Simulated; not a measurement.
# C₂H₆Sb radical: single points with varied inputs, part 2 of 2

Gaussian basis; the settings change from run to run. The steps go on from the part before.

## 6. BLYP/x2c-TZVPPall

Options: atoms shaken by 0.03 Å, D3(BJ) dispersion.

File in.yaml:

```yaml
crystal:
  periodic: [false, false, false]
  atoms:
    - {symbol: C, position_ang: [-0.596105, 0.672890, -1.500594]}
    - {symbol: Sb, position_ang: [0.769585, 1.011942, 0.084629]}
    - {symbol: C, position_ang: [0.488121, -0.970556, 0.949921]}
    - {symbol: H, position_ang: [-0.479776, -0.186648, -2.156042]}
    - {symbol: H, position_ang: [-1.232760, 1.431723, -1.921487]}
    - {symbol: H, position_ang: [-0.464721, 1.801870, 1.074555]}
    - {symbol: H, position_ang: [-0.572556, -1.187608, 1.095299]}
    - {symbol: H, position_ang: [1.055904, -1.688532, 0.373754]}
    - {symbol: H, position_ang: [0.970438, -0.935466, 1.963311]}
basis:
  gaussian: {orbitals: x2c-TZVPPall}
magnetization: {spin_polarized: true, initial_magnetization: 1}
hamiltonian: {xc: {name: BLYP}, dispersion: d3bj}
output: {forces: true}
```

On the command line:

```sh
$ dft run in.yaml --threads 4 --pin off --events-out ev --progress --plain --max-ram 10444MiB
```

The program printed:

```text
Functional definition: BLYP
  name "BLYP"
  cite "Becke, Phys. Rev. A 38, 3098 (1988) doi:10.1103/PhysRevA.38.3098"
  cite "Lee, Yang & Parr, Phys. Rev. B 37, 785 (1988) doi:10.1103/PhysRevB.37.785"
  parameter beta = 0.0042
  parameter a = 0.04918
  parameter b = 0.132
  parameter c = 0.2533
  parameter d = 0.349
  exchange = b88_x(beta = beta)
  correlation = lyp_c(a = a, b = b, c = c, d = d)
1197 factors; their error is unknown
mean field evaluation 1: about -178502.4880 eV, gradient 7.3e1 eV
mean field evaluation 2: about -178381.6251 eV, gradient 1.3e2 eV
mean field evaluation 4: about -178526.6859 eV, gradient 2.6e1 eV
mean field evaluation 8: about -178530.2919 eV, gradient 3.3e-1 eV
mean field evaluation 16: about -178530.2695 eV, gradient 1.0e-3 eV
mean field -178530.26950061 eV, -6560.8663919845 hartree, gradient 1.6e-5 eV, S^2 0.753980; 0 other end points of the search recorded, 0 dependent functions left out
the calculation of the forces begins
reference -178530.26985444 eV, -6560.8664049873 hartree; 35, 34 occupied and 171, 172 virtual orbitals, 1197 factors
Total energy: -178530.66547125 eV, -6560.8809436369 hartree
Relativity: scalar
Atom 0 at    -0.596105     0.672890    -1.500594 Å, force     0.120023    -0.246981    -0.224534 eV/Å
Atom 1 at     0.769585     1.011942     0.084629 Å, force    -0.348192     0.425630     0.031954 eV/Å
Atom 2 at     0.488121    -0.970556     0.949921 Å, force     0.460958     0.301055     1.572766 eV/Å
Atom 3 at    -0.479776    -0.186648    -2.156042 Å, force     0.115476    -0.200145     0.043019 eV/Å
Atom 4 at    -1.232760     1.431723    -1.921487 Å, force    -0.248006     0.463026     0.002492 eV/Å
Atom 5 at    -0.464721     1.801870     1.074555 Å, force     0.300694    -0.145755    -0.134331 eV/Å
Atom 6 at    -0.572556    -1.187608     1.095299 Å, force     0.099959    -0.204795    -0.314994 eV/Å
Atom 7 at     1.055904    -1.688532     0.373754 Å, force    -0.164879    -0.365772    -0.357873 eV/Å
Atom 8 at     0.970438    -0.935466     1.963311 Å, force    -0.336032    -0.026262    -0.618499 eV/Å
Dipole moment:     0.109593    -0.094562     0.014283 e Å
```

Wall time 3.7 s (4 threads of Arm Neoverse V1, shared host); peak memory 0.3 GiB.

Largest force 1.666 eV/Å, dipole 0.70 D, ⟨S²⟩ 0.754.

## 7. BLYP/def2-mTZVPP

This run has charge +1, multiplicity 1, atoms shaken by 0.15 Å.

File in.yaml:

```yaml
crystal:
  periodic: [false, false, false]
  atoms:
    - {symbol: C, position_ang: [-0.699106, 0.586706, -1.378340]}
    - {symbol: Sb, position_ang: [0.467230, 0.735111, 0.114514]}
    - {symbol: C, position_ang: [0.224040, -0.859072, 0.947002]}
    - {symbol: H, position_ang: [-0.448782, -0.355871, -2.109101]}
    - {symbol: H, position_ang: [-1.077619, 1.462149, -2.035291]}
    - {symbol: H, position_ang: [-0.344881, 1.734413, 1.154185]}
    - {symbol: H, position_ang: [-0.644719, -0.916037, 0.890392]}
    - {symbol: H, position_ang: [0.852406, -1.642775, 0.648352]}
    - {symbol: H, position_ang: [1.038541, -0.873880, 2.145602]}
basis:
  gaussian: {orbitals: def2-mTZVPP}
total_charge: 1
hamiltonian: {xc: {name: BLYP}}
```

Launched as before.

The program printed:

```text
Functional definition: BLYP
  name "BLYP"
  cite "Becke, Phys. Rev. A 38, 3098 (1988) doi:10.1103/PhysRevA.38.3098"
  cite "Lee, Yang & Parr, Phys. Rev. B 37, 785 (1988) doi:10.1103/PhysRevB.37.785"
  parameter beta = 0.0042
  parameter a = 0.04918
  parameter b = 0.132
  parameter c = 0.2533
  parameter d = 0.349
  exchange = b88_x(beta = beta)
  correlation = lyp_c(a = a, b = b, c = c, d = d)
1088 factors; their error is unknown
mean field evaluation 1: about -8654.4238 eV, gradient 1.3e2 eV
mean field evaluation 2: about -8528.6122 eV, gradient 2.0e2 eV
mean field evaluation 4: about -8679.5164 eV, gradient 6.2e1 eV
mean field evaluation 8: about -8693.0565 eV, gradient 3.5e-1 eV
mean field evaluation 16: about -8693.0314 eV, gradient 5.4e-4 eV
mean field -8693.03139172 eV, -319.4630112976 hartree, gradient 3.7e-5 eV, S^2 0.000000; 0 other end points of the search recorded, 0 dependent functions left out
reference -8693.03170855 eV, -319.4630229407 hartree; 20, 20 occupied and 84, 84 virtual orbitals, 1088 factors
Total energy: -8693.03170855 eV, -319.4630229407 hartree
```

Run time: 0.8 s. Hardware: 4 threads of Arm Neoverse V1, shared host.

## 8. B2PLYP/STO-3G

Options: high accuracy.

File in.yaml:

```yaml
crystal:
  periodic: [false, false, false]
  atoms:
    - {symbol: C, position_ang: [-0.576847, 0.668911, -1.516534]}
    - {symbol: Sb, position_ang: [0.754884, 1.000156, 0.069801]}
    - {symbol: C, position_ang: [0.524904, -0.942157, 0.987769]}
    - {symbol: H, position_ang: [-0.468778, -0.202107, -2.154905]}
    - {symbol: H, position_ang: [-1.233782, 1.452176, -1.878489]}
    - {symbol: H, position_ang: [-0.405241, 1.782768, 1.059804]}
    - {symbol: H, position_ang: [-0.529748, -1.191299, 1.086544]}
    - {symbol: H, position_ang: [1.022524, -1.682034, 0.360440]}
    - {symbol: H, position_ang: [1.000484, -0.932511, 1.968571]}
basis:
  gaussian: {orbitals: STO-3G}
magnetization: {spin_polarized: true, initial_magnetization: 1}
hamiltonian: {xc: {name: B2PLYP}}
accuracy: high
output: {forces: true}
```

Same command.

The program printed:

```text
Functional definition: B2PLYP
  name "B2PLYP"
  cite "Grimme, J. Chem. Phys. 124, 034108 (2006) doi:10.1063/1.2148954"
  cite "Becke, Phys. Rev. A 38, 3098 (1988) doi:10.1103/PhysRevA.38.3098"
  cite "Lee, Yang & Parr, Phys. Rev. B 37, 785 (1988) doi:10.1103/PhysRevB.37.785"
  parameter a = 0.53
  parameter c = 0.27
  exchange = (1 - a)*b88_x + a*exact_x
  correlation = (1 - c)*lyp_c + c*(mp2_os + mp2_ss)
671 factors; integrals over basis functions are off by at most 4.1e-9 eV
mean field evaluation 1: about -172290.1134 eV, gradient 5.7e0 eV
mean field evaluation 2: about -172290.1244 eV, gradient 5.6e0 eV
mean field evaluation 4: about -172290.6025 eV, gradient 9.2e-1 eV
mean field evaluation 8: about -172290.6216 eV, gradient 3.4e-2 eV
mean field evaluation 16: about -172290.6217 eV, gradient 1.7e-5 eV
mean field -172290.62167210 eV, -6331.5635636720 hartree, gradient 3.9e-8 eV, S^2 0.759325; 0 other end points of the search recorded, 0 dependent functions left out
20 core orbitals not correlated: weight in the atoms' cores, before any rotation towards them, 1.000 or more for the frozen orbitals, at most 0.000 for the correlated occupied ones
reference -172290.62169419 eV, -6331.5635644837 hartree; 15, 14 occupied and 8, 9 virtual orbitals, 671 factors
second order -4.27366687 eV of doubles, -0.00000000 eV of singles
the calculation of the forces begins
Total energy: -172291.77558424 eV, -6331.6059691610 hartree
Atom 0 at    -0.576847     0.668911    -1.516534 Å, force     0.432010    -0.019465     0.743194 eV/Å
Atom 1 at     0.754884     1.000156     0.069801 Å, force    -0.710499     0.333169     0.404848 eV/Å
Atom 2 at     0.524904    -0.942157     0.987769 Å, force     0.206622     0.874541    -0.463012 eV/Å
Atom 3 at    -0.468778    -0.202107    -2.154905 Å, force    -0.068920    -0.190721    -0.316598 eV/Å
Atom 4 at    -1.233782     1.452176    -1.878489 Å, force    -0.230307     0.195736    -0.236604 eV/Å
Atom 5 at    -0.405241     1.782768     1.059804 Å, force     0.592321    -0.436645    -0.511380 eV/Å
Atom 6 at    -0.529748    -1.191299     1.086544 Å, force    -0.247213    -0.259276     0.125643 eV/Å
Atom 7 at     1.022524    -1.682034     0.360440 Å, force     0.013395    -0.318866     0.015171 eV/Å
Atom 8 at     1.000484    -0.932511     1.968571 Å, force     0.012591    -0.178473     0.238737 eV/Å
Dipole moment:    -0.099695    -0.072844     0.046546 e Å
```

It took 6 s on 4 threads of Arm Neoverse V1, shared host; peak memory 0.25 GiB.

Largest force 1.011 eV/Å, dipole 0.63 D, ⟨S²⟩ 0.759.

## 9. B97/ANO-RCC-VTZP

in.yaml: that of step 8 with these lines changed.

```diff
@@ -13,6 +13,4 @@
 basis:
-  gaussian: {orbitals: STO-3G}
+  gaussian: {orbitals: ANO-RCC-VTZP}
 magnetization: {spin_polarized: true, initial_magnetization: 1}
-hamiltonian: {xc: {name: B2PLYP}}
-accuracy: high
-output: {forces: true}
+hamiltonian: {xc: {name: B97}}
```

Same command.

The program printed:

```text
Functional definition: B97
  name "B97"
  cite "Becke, J. Chem. Phys. 107, 8554 (1997) doi:10.1063/1.475007"
  parameter cx = 0.1943
  parameter cx0 = 0.8094
  parameter cx1 = 0.5073
  parameter cx2 = 0.7481
  parameter css0 = 0.1737
  parameter css1 = 2.3487
  parameter css2 = -2.4868
  parameter cos0 = 0.9454
  parameter cos1 = 0.7471
  parameter cos2 = -4.5961
  exchange = spin_sum(e_x_unif_s*poly(b97_u_x, cx0, cx1, cx2)) + cx*exact_x
  correlation = spin_sum(e_c_pw_same_spin*poly(b97_u_same, css0, css1, css2))
      + integral(e_c_pw_opposite_spin*poly(b97_u_opposite, cos0, cos1, cos2))
1556 factors; their error is unknown
mean field evaluation 1: about -178501.6305 eV, gradient 5.5e1 eV
mean field evaluation 2: about -178459.4283 eV, gradient 9.2e1 eV
mean field evaluation 4: about -178517.0377 eV, gradient 1.1e1 eV
mean field evaluation 8: about -178517.6369 eV, gradient 1.9e-1 eV
mean field evaluation 16: about -178517.8995 eV, gradient 2.6e-3 eV
mean field -178517.89952361 eV, -6560.4118037143 hartree, gradient 2.2e-5 eV, S^2 0.755969; 0 other end points of the search recorded, 0 dependent functions left out
reference -178517.89957387 eV, -6560.4118055613 hartree; 35, 34 occupied and 177, 178 virtual orbitals, 1556 factors
Total energy: -178517.89957387 eV, -6560.4118055613 hartree
Relativity: scalar
```

Run time: 19 s. Hardware: 4 threads of Arm Neoverse V1, shared host; peak memory 1 GiB.

⟨S²⟩ 0.756.

## 10. The runs in one table

```csv
level,charge,multiplicity,geometry,functions,energy (eV),time
HSE06/def2-TZVP,-1,1,shaken,148,-8705.142,1.6 s
PBE-QIDH/def2-mTZVP,0,2,relaxed,92,-8696.648,6 s
B97/def2-mTZVP,0,2,"shaken, point charge",92,-8705.746,5.5 s
B2GP-PLYP/def2-mTZVPP,0,4,relaxed,104,-8690.405,5.5 s
BLYP/x2c-TZVPPall,0,2,shaken,206,-178530.665,3.7 s
BLYP/def2-mTZVPP,1,1,shaken,104,-8693.032,0.8 s
B2PLYP/STO-3G,0,2,relaxed,43,-172291.776,6 s
B97/ANO-RCC-VTZP,0,2,relaxed,212,-178517.900,19 s
```

## 11. Summary of results

What follows sums up all 2 parts.

| quantity | value |
| --- | --- |
| runs | 8 |
| quickest | BLYP/def2-mTZVPP, 0.8 s |
| slowest | B97/ANO-RCC-VTZP, 19 s |
| spread of total energies, same state and geometry | 169821.3 eV |
| dipole, same state and geometry | 0.62 to 0.63 D |

In words: B97/ANO-RCC-VTZP took 24 times as long as BLYP/def2-mTZVPP. The jobs differ in tasks and options as well as level. Total energies at one charge and spin differ by 169821 eV between levels, so only differences within one level mean anything. At the PBE0-D4/def2-TZVP geometry and in the same state, runs without warnings or point charges leave forces up to 1.01 eV/Å (B2PLYP/STO-3G), against 1.7 eV/Å where the atoms were moved.
